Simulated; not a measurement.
**Ge2H6O2: reading failed and doubtful runs**

3 inputs were typed for Ge2H6O2. Each is run as it stands; the log then has to tell whether the result can be used.

Method: the settings change from run to run; program: unnamed code, Gaussian basis.

**1. The geometry**

The structure was relaxed beforehand with PBE0-D4 in a triple-zeta def2 set.

SMILES `[OH][GeH2][GeH2][OH]`, 10 atoms, charge 0, spin multiplicity 1.

Atoms are counted from 1 here; the program's logs count them from 0.

Bond lengths: O1–Ge2 1.791 Å, O1–H5 0.960 Å, Ge2–Ge3 2.444 Å, Ge2–H6 1.534 Å, Ge2–H7 1.547 Å, Ge3–O4 1.791 Å, Ge3–H8 1.534 Å, Ge3–H9 1.547 Å, O4–H10 0.960 Å. Angles: Ge2–O1–H5 112.5°, O1–Ge2–Ge3 109.9°, O1–Ge2–H6 103.9°, O1–Ge2–H7 109.4°, Ge3–Ge2–H6 113.2°, Ge3–Ge2–H7 110.2°, H6–Ge2–H7 110.0°, Ge2–Ge3–O4 109.9°, Ge2–Ge3–H8 113.2°, Ge2–Ge3–H9 110.2°, O4–Ge3–H8 103.9°, O4–Ge3–H9 109.4°, H8–Ge3–H9 110.0°, Ge3–O4–H10 112.5°.

**2. Attempt 1**

File in.yaml:

```yaml
crystal:
  periodic: [false, false, false]
  atoms:
    - {symbol: O, position_ang: [-0.366181, 2.509815, -0.095442]}
    - {symbol: Ge, position_ang: [0.720597, 1.069229, 0.581100]}
    - {symbol: Ge, position_ang: [-0.713076, -1.017613, 0.003032]}
    - {symbol: O, position_ang: [0.314704, -2.455997, 0.004618]}
    - {symbol: H, position_ang: [-0.411274, 2.555076, -0.965710]}
    - {symbol: H, position_ang: [0.915704, 1.214851, 1.952296]}
    - {symbol: H, position_ang: [1.920605, 0.979287, -0.341599]}
    - {symbol: H, position_ang: [-1.777716, -1.198310, 0.926333]}
    - {symbol: H, position_ang: [-1.427236, -1.044863, -1.334092]}
    - {symbol: H, position_ang: [1.109628, -2.477827, -0.678315]}
basis:
  gaussian: {orbitals: cc-pVTZ, fitting: {mean_field: cc-pVTZ-jkfit}}
magnetization: {spin_polarized: true, initial_magnetization: 1}
hamiltonian: {xc: {name: HF}}
correlation: {method: mp2, electrons: all}
output: {forces: true}
```

Started as:

```
> dft run in.yaml --threads 4 --pin off --events-out ev --progress --plain --max-ram 10444MiB
```

The program printed:

```text
Error: a molecule whose nuclei and cores have a total charge of 86 cannot have a net charge of 0 together with 1 unpaired electrons
```

Wall time 0.05 s (4 threads of AMD EPYC 7B13, shared host).

What is wrong: The program refused the input. The number of unpaired electrons doesn't fit the electron count. Its coordinates are also moved off the relaxed structure. Cure: make charge and initial_magnetization agree: an even electron count takes an even number of unpaired electrons.

**3. Attempt 2**

File in.yaml:

```yaml
crystal:
  periodic: [false, false, false]
  atoms:
    - {symbol: O, position_ang: [-0.309256, 2.454965, -0.006439]}
    - {symbol: Ge, position_ang: [0.600728, 0.984126, 0.456680]}
    - {symbol: Ge, position_ang: [-0.721451, -1.006356, -0.054168]}
    - {symbol: O, position_ang: [0.308544, -2.466661, 0.057762]}
    - {symbol: H, position_ang: [-0.425020, 2.532119, -0.955905]}
    - {symbol: H, position_ang: [0.860048, 1.168481, 1.957793]}
    - {symbol: H, position_ang: [1.943459, 0.946350, -0.311292]}
    - {symbol: H, position_ang: [-1.840548, -1.265747, 0.963144]}
    - {symbol: H, position_ang: [-1.315383, -0.903235, -1.479215]}
    - {symbol: H, position_ang: [0.981881, -2.495141, -0.625359]}
basis:
  gaussian: {orbitals: def2-TZVPPP, final_grid: {core_spheres: 20, valence_spheres: 16, degree: 47}}
total_charge: -1
magnetization: {spin_polarized: true, initial_magnetization: 1}
hamiltonian: {xc: {name: r2SCANh}, dispersion: d3bj}
output: {forces: true}
```

The command is unchanged.

The program printed:

```text
Error: <dir> can't be read: No such file or directory (os error 2)
```

It took 0.05 s on 4 threads of AMD EPYC 7B13, shared host.

What is wrong: Nothing was computed: the input was turned down at the start. Its message: «<dir> can't be read: No such file or directory (os error 2)» The program finds no basis under the name given. Remedy: name a listed orbital basis. The input also asks for charge -1 and multiplicity 2, not those of the species named; set them back first.

**4. Attempt 3**

File in.yaml:

```yaml
crystal:
  periodic: [false, false, false]
  atoms:
    - {symbol: O, position_ang: [-0.680363, 5.400922, -0.014167]}
    - {symbol: Ge, position_ang: [1.321601, 2.165078, 1.004696]}
    - {symbol: Ge, position_ang: [-1.587193, -2.213984, -0.119169]}
    - {symbol: O, position_ang: [0.678796, -5.426653, 0.127076]}
    - {symbol: H, position_ang: [-0.935043, 5.570661, -2.102991]}
    - {symbol: H, position_ang: [1.892106, 2.570658, 4.307145]}
    - {symbol: H, position_ang: [4.275610, 2.081970, -0.684842]}
    - {symbol: H, position_ang: [-4.049206, -2.784644, 2.118916]}
    - {symbol: H, position_ang: [-2.893843, -1.987117, -3.254273]}
    - {symbol: H, position_ang: [2.160138, -5.489310, -1.375789]}
basis:
  gaussian: {orbitals: def2-SVPD, point_charges: [{charge: -1.00, position_ang: [4.950, 0.769, -0.553]}]}
hamiltonian: {xc: {name: RPBE}, dispersion: d3bj}
scf: {lower_state_search: off}
output: {forces: true}
```

Launched as before.

The program printed:

```text
Functional definition: RPBE
  name "RPBE"
  cite "Hammer, Hansen & Nørskov, Phys. Rev. B 59, 7413 (1999) doi:10.1103/PhysRevB.59.7413"
  cite "Perdew, Burke & Ernzerhof, Phys. Rev. Lett. 77, 3865 (1996) doi:10.1103/PhysRevLett.77.3865"
  parameter kappa = 0.804
  parameter beta = 0.06672455060314922
  exchange = rpbe_x(kappa = kappa, mu = beta*pi^2/3)
  correlation = pbe_c(beta = beta)
these checks for a lower state are left out or cut short: stability, starts, cluster_reference, orbital_swaps, neighbouring_geometries, increment
1572 factors; their error is unknown
mean field evaluation 1: about -117108.9673 eV, gradient 1.3e2 eV
mean field evaluation 2: about -116205.8867 eV, gradient 2.1e2 eV
mean field evaluation 4: about -116932.9111 eV, gradient 2.1e2 eV
mean field evaluation 8: about -117177.2162 eV, gradient 8.2e0 eV
mean field evaluation 16: about -117177.9615 eV, gradient 8.2e-1 eV
mean field -117177.99042568 eV, -4306.2117220492 hartree, gradient 1.6e-6 eV, S^2 0.000000; 0 other end points of the search recorded, 0 dependent functions left out
the calculation of the forces begins
reference -117177.99051543 eV, -4306.2117253473 hartree; 43, 43 occupied and 127, 127 virtual orbitals, 1572 factors
Total energy: -117178.21650048 eV, -4306.2200301450 hartree
Atom 0 at    -0.680363     5.400922    -0.014167 Å, force    -0.066070    -0.223221    -2.562544 eV/Å
Atom 1 at     1.321601     2.165078     1.004696 Å, force     0.625249     0.473025     0.467101 eV/Å
Atom 2 at    -1.587193    -2.213984    -0.119169 Å, force    -0.761016    -0.437158    -0.217712 eV/Å
Atom 3 at     0.678796    -5.426653     0.127076 Å, force     1.634315     0.258778    -1.989525 eV/Å
Atom 4 at    -0.935043     5.570661    -2.102991 Å, force     0.372565    -0.281976     2.764219 eV/Å
Atom 5 at     1.892106     2.570658     4.307145 Å, force    -0.218914    -0.115136    -1.057959 eV/Å
Atom 6 at     4.275610     2.081970    -0.684842 Å, force     1.107607    -3.289545     0.662424 eV/Å
Atom 7 at    -4.049206    -2.784644     2.118916 Å, force     0.765251     0.165872    -0.721634 eV/Å
Atom 8 at    -2.893843    -1.987117    -3.254273 Å, force     0.375055    -0.086922     0.957868 eV/Å
Atom 9 at     2.160138    -5.489310    -1.375789 Å, force    -1.994552     0.151450     1.989663 eV/Å
Dipole moment:     3.111839     1.124721    -0.697489 e Å
Checks for a lower state left out: stability, starts, cluster_reference, orbital_swaps, neighbouring_geometries, increment
```

It took 2.1 s on 4 threads of AMD EPYC 7B13, shared host.

**Diagnosis.** The run converged, but a converged run isn't a right one. The geometry is stretched to more than twice its size. The shortest distance is 2.11 Å (O1–H5), against 0.96 Å in the relaxed molecule. Its energy is no property of the relaxed molecule. Fix: use the relaxed coordinates, and remove the point charge.

**5. How the tries ended**

```
attempt                level      ended                                                            cause    time
      1          MP2/cc-pVTZ    refused  the number of unpaired electrons doesn't fit the electron count  0.05 s
      2  r2SCANh/def2-TZVPPP    refused                  the program finds no basis under the name given  0.05 s
      3       RPBE/def2-SVPD  converged            the geometry is stretched to more than twice its size   2.1 s
```

In words: 2 refused, 1 converged. A refusal costs next to no computing time. The dangerous case is the input that converges on a wrong geometry, charge, spin, basis or grid: often only a look at the input shows it.
